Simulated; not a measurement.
**GaGeS (doublet): geometry optimisation**

Aim: relax a generated start of GaGeS (doublet) and see which bonds hold.

Computed with an electronic-structure code, Gaussian basis. Level: UKS PBE0/def2-TZVP.

## (1) The starting structure

3 atoms, charge 0, spin multiplicity 2.

Atoms are counted from 1 here; the program's logs count them from 0.

Bond lengths: Ga1–S2 2.273 Å, S2–Ge3 2.200 Å. Angles: Ga1–S2–Ge3 180.0°.

The start was built by rule and, where that kept it together, relaxed with GFN2-xTB. Sticks and bond lists go by distance. No spin-orbit coupling is included. 

## (2) The run

in.yaml

```yaml
crystal:
  periodic: [false, false, false]
  atoms:
    - {symbol: Ga, position_ang: [0.000000, 0.000000, -2.248751]}
    - {symbol: S, position_ang: [0.000000, 0.000000, 0.024359]}
    - {symbol: Ge, position_ang: [0.000000, 0.000000, 2.224392]}
basis:
  gaussian: {orbitals: def2-TZVP}
magnetization: {spin_polarized: true, initial_magnetization: 1}
hamiltonian: {xc: pbe0}
relax: {f_tol: 0.004, max_steps: 80}
```

Command:

```sh
dft run in.yaml --threads 1 --pin off --events-out ev --progress --plain --max-ram 2176MiB
```

The program printed (excerpt; [...] marks lines left out):

```text
Functional definition: PBE0
  name "PBE0"
  cite "Adamo & Barone, J. Chem. Phys. 110, 6158 (1999) doi:10.1063/1.478522"
  cite "Perdew, Burke & Ernzerhof, Phys. Rev. Lett. 77, 3865 (1996) doi:10.1103/PhysRevLett.77.3865"
  parent pbe
[...]
910 factors; integrals over basis functions are off by at most 2.6e-4 eV
[...]
mean field -119714.57253312 eV, -4399.4293951403 hartree, gradient 3.2e-5 eV, S^2 0.757521; 1 other end points of the search recorded, 0 dependent functions left out
[...]
reference -119714.57255717 eV, -4399.4293960241 hartree; 40, 39 occupied and 93, 94 virtual orbitals, 910 factors
relax step   1: F+E_penalty+E_count = -119714.57253312 eV  Δ(F+E_penalty+E_count) = +0.000e0 eV  max|allowed force component| = 3.762e-1 eV/Å  Δτ_max = 0.0000 Å  (62 SCF iters, accepted)
[...]
relax step   3: F+E_penalty+E_count = -119714.57694259 eV  Δ(F+E_penalty+E_count) = -7.050e-4 eV  max|allowed force component| = 1.179e-2 eV/Å  Δτ_max = 0.0064 Å  (44 SCF iters, accepted)
[...]
relax step   4: F+E_penalty+E_count = -119714.57695022 eV  Δ(F+E_penalty+E_count) = -7.637e-6 eV  max|allowed force component| = 2.181e-3 eV/Å  Δτ_max = 0.0010 Å  (31 SCF iters, accepted)
910 factors; integrals over basis functions are off by at most 2.6e-4 eV
[...]
mean field -119714.57695022 eV, -4399.4295574660 hartree, gradient 6.3e-5 eV, S^2 0.757879; 2 other end points of the search recorded, 0 dependent functions left out
[...]
reference -119714.57697424 eV, -4399.4295583487 hartree; 40, 39 occupied and 93, 94 virtual orbitals, 910 factors
Total energy: -119714.57697424 eV, -4399.4295583487 hartree
Atom 0 at    -0.000000     0.000000    -2.249604 Å, force    -0.000000     0.000000    -0.001908 eV/Å
Atom 1 at     0.000000    -0.000000     0.037703 Å, force     0.000000    -0.000000    -0.000273 eV/Å
Atom 2 at    -0.000000     0.000000     2.211901 Å, force    -0.000000     0.000000     0.002181 eV/Å
Dipole moment:    -0.000000    -0.000000    -0.238962 e Å
```

Run time: 35 s. Hardware: 1 thread of Intel Xeon 6975P-C, shared host; peak memory 0.41 GiB.

The steps of the relaxation:

```csv
step,energy from step 1 (eV),largest force component (eV/Å)
1,0.0000,0.3762
2,-0.0037,0.1605
3,-0.0044,0.0118
4,-0.0044,0.0022
```

Close pairs (by a distance rule), those that changed most:

```csv
bond,before (Å),after (Å),change (Å)
S2–Ge3,2.200,2.174,-0.026
Ga1–S2,2.273,2.287,+0.014
```

Mulliken charges at the end point, from the report:

```csv
atom,value (e)
Ga1,0.26
S2,-0.42
Ge3,0.17
```

At the end: Bond lengths: Ga1–S2 2.287 Å, S2–Ge3 2.174 Å. Angles: Ga1–S2–Ge3 180.0°.

## (3) Summary of results

| quantity | value |
| --- | --- |
| steps | 4 |
| energy gained | 0.004 eV |
| shift from the start (rms) | 0.011 Å |
| total energy | -119714.5770 eV |
| dipole moment | 1.15 D |
| ⟨S²⟩ | 0.758 |

What this shows: The bonds of the start are those of the end. S2–Ge3 went from 2.200 to 2.174 Å. No vibrations were run, so this is a stationary point, not a proven minimum, and this spin need not be the ground state's.
